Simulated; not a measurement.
**CH6N2Si: single points with varied inputs**

How do the results and run time of CH6N2Si respond when the settings are drawn wide?

Computed with an electronic-structure code, Gaussian basis. Level: the settings change from run to run.

## Step 1: The molecule

The structure was relaxed beforehand with PBE0-D4 in a triple-zeta def2 set.

SMILES `N=C(N)[SiH3]`, 10 atoms, charge 0, spin multiplicity 1.

Atoms are counted from 1 here; the program's logs count them from 0.

Bond lengths: N1–C2 1.276 Å, N1–H5 1.024 Å, C2–N3 1.368 Å, C2–Si4 1.898 Å, N3–H6 1.008 Å, N3–H7 1.004 Å, Si4–H8 1.483 Å, Si4–H9 1.492 Å, Si4–H10 1.480 Å. Angles: C2–N1–H5 112.6°, N1–C2–N3 127.1°, N1–C2–Si4 114.4°, N3–C2–Si4 118.4°, C2–N3–H6 119.4°, C2–N3–H7 119.7°, H6–N3–H7 116.4°, C2–Si4–H8 109.4°, C2–Si4–H9 109.5°, C2–Si4–H10 109.4°, H8–Si4–H9 108.6°, H8–Si4–H10 110.6°, H9–Si4–H10 109.4°.

Coordinates:

```
N    -1.34479    1.01456    0.06889
C    -0.21791    0.43741   -0.08809
N     0.89755    0.95453   -0.68822
Si   -0.17117   -1.36361    0.50776
H    -1.34865    1.97437   -0.28658
H     0.92897    1.93751   -0.90935
H     1.78270    0.49477   -0.57194
H    -0.96801   -2.20743   -0.41512
H     1.23825   -1.85327    0.50260
H    -0.71384   -1.44004    1.88294
```

## Step 2: PBEsol/cc-pVTZ-DK

Options: a grid of angular degree 23, high accuracy, the search for lower states set to off.

in.yaml reads:

```yaml
crystal:
  periodic: [false, false, false]
  atoms:
    - {symbol: N, position_ang: [-1.344786, 1.014555, 0.068885]}
    - {symbol: C, position_ang: [-0.217909, 0.437415, -0.088088]}
    - {symbol: N, position_ang: [0.897547, 0.954526, -0.688219]}
    - {symbol: Si, position_ang: [-0.171175, -1.363612, 0.507763]}
    - {symbol: H, position_ang: [-1.348648, 1.974374, -0.286581]}
    - {symbol: H, position_ang: [0.928970, 1.937508, -0.909347]}
    - {symbol: H, position_ang: [1.782704, 0.494770, -0.571940]}
    - {symbol: H, position_ang: [-0.968007, -2.207428, -0.415115]}
    - {symbol: H, position_ang: [1.238245, -1.853269, 0.502603]}
    - {symbol: H, position_ang: [-0.713843, -1.440038, 1.882939]}
basis:
  gaussian: {orbitals: cc-pVTZ-DK, final_grid: {core_spheres: 8, valence_spheres: 7, degree: 23}}
hamiltonian: {xc: {name: PBEsol}}
accuracy: high
scf: {lower_state_search: off}
output: {forces: true}
```

On the command line:

```
dft run in.yaml --threads 2 --pin off --events-out ev --progress --plain --max-ram 4352MiB
```

The log of the run:

```text
Functional definition: PBEsol
  name "PBEsol"
  cite "Perdew et al., Phys. Rev. Lett. 100, 136406 (2008) doi:10.1103/PhysRevLett.100.136406"
  cite "Perdew, Burke & Ernzerhof, Phys. Rev. Lett. 77, 3865 (1996) doi:10.1103/PhysRevLett.77.3865"
  parent pbesol
  exchange = pbesol_x
  correlation = pbesol_c
these checks for a lower state are left out or cut short: stability, starts, cluster_reference, orbital_swaps, neighbouring_geometries, increment
3735 factors; integrals over basis functions are off by at most 9.4e-9 eV
mean field evaluation 1: about -11961.3636 eV, gradient 7.3e1 eV
mean field evaluation 2: about -11923.1862 eV, gradient 1.4e2 eV
mean field evaluation 4: about -11971.3590 eV, gradient 2.0e1 eV
mean field evaluation 8: about -11972.1184 eV, gradient 6.9e-1 eV
mean field evaluation 16: about -11972.1125 eV, gradient 3.3e-5 eV
mean field -11972.11254331 eV, -439.9670209772 hartree, gradient 4.8e-8 eV, S^2 0.000000; 0 other end points of the search recorded, 0 dependent functions left out
the calculation of the forces begins
reference -11972.11254761 eV, -439.9670211355 hartree; 20, 20 occupied and 188, 188 virtual orbitals, 3735 factors
Total energy: -11972.11254761 eV, -439.9670211355 hartree
Relativity: scalar
Atom 0 at    -1.344786     1.014555     0.068885 Å, force    -0.628473    -0.187362     0.272243 eV/Å
Atom 1 at    -0.217909     0.437415    -0.088088 Å, force     0.338501    -0.147628    -0.040360 eV/Å
Atom 2 at     0.897547     0.954526    -0.688219 Å, force    -0.187648    -0.240905    -0.029342 eV/Å
Atom 3 at    -0.171175    -1.363612     0.507763 Å, force     0.041493     0.151814    -0.064229 eV/Å
Atom 4 at    -1.348648     1.974374    -0.286581 Å, force     0.004043     0.444719    -0.167247 eV/Å
Atom 5 at     0.928970     1.937508    -0.909347 Å, force    -0.018806     0.489150    -0.106174 eV/Å
Atom 6 at     1.782704     0.494770    -0.571940 Å, force     0.451856    -0.242647     0.047743 eV/Å
Atom 7 at    -0.968007    -2.207428    -0.415115 Å, force    -0.136948    -0.146093    -0.148911 eV/Å
Atom 8 at     1.238245    -1.853269     0.502603 Å, force     0.230604    -0.107969     0.007341 eV/Å
Atom 9 at    -0.713843    -1.440038     1.882939 Å, force    -0.094622    -0.013078     0.228936 eV/Å
Dipole moment:     0.601034     0.245878    -0.183723 e Å
Checks for a lower state left out: stability, starts, cluster_reference, orbital_swaps, neighbouring_geometries, increment
```

Wall time 25 s (2 threads of Arm Neoverse N1, shared host); peak memory 0.85 GiB.

Largest force 0.710 eV/Å, dipole 3.24 D.

## Step 3: r2SCANh/def2-SVP

Options: a point charge of 2.00 e beside it, D4 dispersion, the search for lower states set to off.

Changes to in.yaml since step 2:

```diff
@@ -14,5 +14,4 @@
 basis:
-  gaussian: {orbitals: cc-pVTZ-DK, final_grid: {core_spheres: 8, valence_spheres: 7, degree: 23}}
-hamiltonian: {xc: {name: PBEsol}}
-accuracy: high
+  gaussian: {orbitals: def2-SVP, point_charges: [{charge: 2.00, position_ang: [6.086, 0.030, -0.431]}]}
+hamiltonian: {xc: {name: r2SCANh}, dispersion: d4}
 scf: {lower_state_search: off}
```

Same command.

The log of the run:

```text
Functional definition: r2SCANh
  name "r2SCANh"
  cite "Bursch, Neugebauer, Ehlert & Grimme, J. Chem. Phys. 156, 134105 (2022) doi:10.1063/5.0086040"
  cite "Furness, Kaplan, Ning, Perdew & Sun, J. Phys. Chem. Lett. 11, 8208 (2020) doi:10.1021/acs.jpclett.0c02405"
  cite "Furness, Kaplan, Ning, Perdew & Sun, J. Phys. Chem. Lett. 11, 9248 (2020) doi:10.1021/acs.jpclett.0c03077"
  parent r2scan
  parameter a = 0.1
  parameter k0 = 0.174
  parameter k1 = 0.065
  parameter a1 = 4.9479
  exchange = (1 - a)*r2scan_x(k0 = k0, k1 = k1, a1 = a1) + a*exact_x
  correlation = r2scan_c
these checks for a lower state are left out or cut short: stability, starts, cluster_reference, orbital_swaps, neighbouring_geometries, increment
907 factors; integrals over basis functions are off by at most 1.3e-3 eV
mean field evaluation 1: about -11976.5200 eV, gradient 5.3e1 eV
mean field evaluation 2: about -11970.9856 eV, gradient 7.0e1 eV
mean field evaluation 4: about -11982.4554 eV, gradient 4.7e0 eV
mean field evaluation 8: about -11982.5683 eV, gradient 1.8e-1 eV
mean field evaluation 16: about -11982.5684 eV, gradient 1.9e-5 eV
mean field -11982.56838057 eV, -440.3512659096 hartree, gradient 5.2e-6 eV, S^2 0.000000; 0 other end points of the search recorded, 0 dependent functions left out
the calculation of the forces begins
reference -11982.56838958 eV, -440.3512662407 hartree; 20, 20 occupied and 70, 70 virtual orbitals, 907 factors
Total energy: -11982.61607646 eV, -440.3530187011 hartree
Atom 0 at    -1.344786     1.014555     0.068885 Å, force     0.231133    -0.202249     0.034651 eV/Å
Atom 1 at    -0.217909     0.437415    -0.088088 Å, force    -0.572088    -0.263470     0.370805 eV/Å
Atom 2 at     0.897547     0.954526    -0.688219 Å, force     0.502983     0.310664    -0.379771 eV/Å
Atom 3 at    -0.171175    -1.363612     0.507763 Å, force    -0.656702    -0.052129     0.071940 eV/Å
Atom 4 at    -1.348648     1.974374    -0.286581 Å, force    -0.103023     0.145531    -0.058670 eV/Å
Atom 5 at     0.928970     1.937508    -0.909347 Å, force    -0.046852     0.321730    -0.108268 eV/Å
Atom 6 at     1.782704     0.494770    -0.571940 Å, force     0.053734    -0.141950     0.080590 eV/Å
Atom 7 at    -0.968007    -2.207428    -0.415115 Å, force     0.075755    -0.039981    -0.056160 eV/Å
Atom 8 at     1.238245    -1.853269     0.502603 Å, force     0.376114    -0.014779    -0.032843 eV/Å
Atom 9 at    -0.713843    -1.440038     1.882939 Å, force     0.090367     0.000314     0.057863 eV/Å
Dipole moment:     0.199633     0.264119    -0.125656 e Å
Checks for a lower state left out: stability, starts, cluster_reference, orbital_swaps, neighbouring_geometries, increment
```

It took 3.7 s on 2 threads of Arm Neoverse N1, shared host.

Largest force 0.731 eV/Å, dipole 1.70 D.

## Step 4: HF/aug-pcseg-2

Options: charge +1, multiplicity 2, density fitting with cc-pVTZ-jkfit, a point charge of 2.00 e beside it.

Changes to in.yaml since step 3:

```diff
@@ -14,5 +14,5 @@
 basis:
-  gaussian: {orbitals: def2-SVP, point_charges: [{charge: 2.00, position_ang: [6.086, 0.030, -0.431]}]}
-hamiltonian: {xc: {name: r2SCANh}, dispersion: d4}
-scf: {lower_state_search: off}
-output: {forces: true}
+  gaussian: {orbitals: aug-pcseg-2, fitting: {mean_field: cc-pVTZ-jkfit}, point_charges: [{charge: 2.00, position_ang: [4.642, 0.418, -0.740]}]}
+total_charge: 1
+magnetization: {spin_polarized: true, initial_magnetization: 1}
+hamiltonian: {xc: {name: HF}}
```

Same command.

The log of the run:

```text
Functional definition: HF
  name "HF"
  cite "Fock, Z. Phys. 61, 126 (1930) doi:10.1007/BF01340294"
  parent pbe
  exchange = exact_x
  correlation = 0
538 factors; integrals over basis functions are off by at most 8.2e-1 eV
mean field evaluation 1: about -11920.7059 eV, gradient 4.5e1 eV
mean field evaluation 2: about -11912.2384 eV, gradient 6.7e1 eV
mean field evaluation 4: about -11939.9392 eV, gradient 1.0e1 eV
mean field evaluation 8: about -11941.0911 eV, gradient 2.1e0 eV
mean field evaluation 16: about -11942.7430 eV, gradient 8.2e-1 eV
mean field evaluation 32: about -11944.2482 eV, gradient 2.4e0 eV
mean field evaluation 64: about -11943.5025 eV, gradient 2.3e0 eV
mean field evaluation 96: about -11940.2352 eV, gradient 1.8e1 eV
mean field evaluation 128: about -11942.8373 eV, gradient 5.7e-1 eV
mean field evaluation 160: about -11944.1986 eV, gradient 2.0e0 eV
mean field evaluation 192: about -11942.2874 eV, gradient 2.0e0 eV
mean field evaluation 224: about -11939.4242 eV, gradient 1.1e1 eV
mean field evaluation 256: about -11941.2590 eV, gradient 7.0e0 eV
mean field evaluation 288: about -11942.9522 eV, gradient 4.0e0 eV
mean field evaluation 320: about -11943.5843 eV, gradient 9.1e-1 eV
mean field evaluation 352: about -11941.4852 eV, gradient 6.3e0 eV
mean field evaluation 384: about -11943.2424 eV, gradient 3.2e0 eV
mean field evaluation 416: about -11939.3011 eV, gradient 8.4e0 eV
mean field -11944.40627204 eV, -438.9488342882 hartree, gradient 4.9e-6 eV, S^2 2.084915; 8 other end points of the search recorded, 0 dependent functions left out
reference -11944.40627204 eV, -438.9488342882 hartree; 20, 19 occupied and 306, 307 virtual orbitals, 538 factors
Total energy: -11944.40627204 eV, -438.9488342882 hartree
```

It took 4.5 min on 2 threads of Arm Neoverse N1, shared host; peak memory 0.63 GiB.

⟨S²⟩ 2.085. The spin excess of 1.33 shows a contaminated determinant.

## Step 5: PBEsol/cc-pVTZ

Set apart from the defaults: charge +1, multiplicity 2, finite nuclei, D3(BJ) dispersion.

Changes to in.yaml since step 4:

```diff
@@ -14,5 +14,5 @@
 basis:
-  gaussian: {orbitals: aug-pcseg-2, fitting: {mean_field: cc-pVTZ-jkfit}, point_charges: [{charge: 2.00, position_ang: [4.642, 0.418, -0.740]}]}
+  gaussian: {orbitals: cc-pVTZ, nuclear_model: gaussian}
 total_charge: 1
 magnetization: {spin_polarized: true, initial_magnetization: 1}
-hamiltonian: {xc: {name: HF}}
+hamiltonian: {xc: {name: PBEsol}, dispersion: d3bj}
```

Launched as before.

The log of the run:

```text
Functional definition: PBEsol
  name "PBEsol"
  cite "Perdew et al., Phys. Rev. Lett. 100, 136406 (2008) doi:10.1103/PhysRevLett.100.136406"
  cite "Perdew, Burke & Ernzerhof, Phys. Rev. Lett. 77, 3865 (1996) doi:10.1103/PhysRevLett.77.3865"
  parent pbesol
  exchange = pbesol_x
  correlation = pbesol_c
1149 factors; their error is unknown
mean field evaluation 1: about -11919.7685 eV, gradient 7.2e1 eV
mean field evaluation 2: about -11666.8428 eV, gradient 1.9e2 eV
mean field evaluation 4: about -11927.2712 eV, gradient 5.5e1 eV
mean field evaluation 8: about -11944.3279 eV, gradient 5.6e0 eV
mean field evaluation 16: about -11944.4905 eV, gradient 4.5e-2 eV
mean field evaluation 32: about -11944.4905 eV, gradient 5.6e-6 eV
mean field -11944.49054785 eV, -438.9519313670 hartree, gradient 5.6e-6 eV, S^2 0.755981; 5 other end points of the search recorded, 0 dependent functions left out
reference -11944.49058887 eV, -438.9519328745 hartree; 20, 19 occupied and 188, 189 virtual orbitals, 1149 factors
Total energy: -11944.56628876 eV, -438.9547147941 hartree
```

Wall time 28 s (2 threads of Arm Neoverse N1, shared host); peak memory 0.57 GiB.

⟨S²⟩ 0.756.

## Step 6: wB97X-V/def2-mTZVP

This run has charge +1, multiplicity 2, high accuracy, the search for lower states set to off.

Changes to in.yaml since step 5:

```diff
@@ -14,5 +14,7 @@
 basis:
-  gaussian: {orbitals: cc-pVTZ, nuclear_model: gaussian}
+  gaussian: {orbitals: def2-mTZVP}
 total_charge: 1
 magnetization: {spin_polarized: true, initial_magnetization: 1}
-hamiltonian: {xc: {name: PBEsol}, dispersion: d3bj}
+hamiltonian: {xc: {name: wB97X-V}}
+accuracy: high
+scf: {lower_state_search: off}
```

Same command.

The log of the run:

```text
Functional definition: wB97X-V
  name "wB97X-V"
  cite "Mardirossian & Head-Gordon, Phys. Chem. Chem. Phys. 16, 9904 (2014) doi:10.1039/C3CP54374A"
  cite "Becke, J. Chem. Phys. 107, 8554 (1997) doi:10.1063/1.475007"
  cite "Vydrov & Van Voorhis, J. Chem. Phys. 133, 244103 (2010) doi:10.1063/1.3521275"
  parameter omega = 0.3/bohr
  parameter cx = 0.167
  parameter cx1 = 0.603
  parameter cx2 = 1.194
  parameter css0 = 0.556
  parameter css1 = -0.257
  parameter cos0 = 1.219
  parameter cos1 = -1.850
  parameter b = 6.0
  parameter c = 0.01
  exchange = spin_sum(e_x_unif_sr(omega)*poly(b97_u_x, 1 - cx, cx1, cx2)) + cx*exact_x_sr(omega) + exact_x_lr(omega)
  correlation = spin_sum(e_c_pw_same_spin*poly(b97_u_same, css0, css1))
      + integral(e_c_pw_opposite_spin*poly(b97_u_opposite, cos0, cos1)) + vv10(b, c)
these checks for a lower state are left out or cut short: stability, starts, cluster_reference, orbital_swaps, neighbouring_geometries, increment
2014 factors; integrals over basis functions are off by at most 3.9e-9 eV
394 factors; integrals over basis functions are off by at most 2.5e-9 eV
mean field evaluation 1: about -11965.5256 eV, gradient 5.4e1 eV
mean field evaluation 2: about -11960.0039 eV, gradient 6.4e1 eV
mean field evaluation 4: about -11979.9989 eV, gradient 8.7e0 eV
mean field evaluation 8: about -11980.7419 eV, gradient 1.3e0 eV
mean field evaluation 16: about -11980.7858 eV, gradient 4.8e-1 eV
mean field -11981.04303893 eV, -440.2952106381 hartree, gradient 2.1e-8 eV, S^2 0.783623; 0 other end points of the search recorded, 0 dependent functions left out
reference -11981.04303873 eV, -440.2952106308 hartree; 20, 19 occupied and 77, 78 virtual orbitals, 2014 factors
Total energy: -11981.04303873 eV, -440.2952106308 hartree
Checks for a lower state left out: stability, starts, cluster_reference, orbital_swaps, neighbouring_geometries, increment
```

It took 53 s on 2 threads of Arm Neoverse N1, shared host; peak memory 0.49 GiB.

⟨S²⟩ 0.784.

(Part 1 of 2 ends here.)
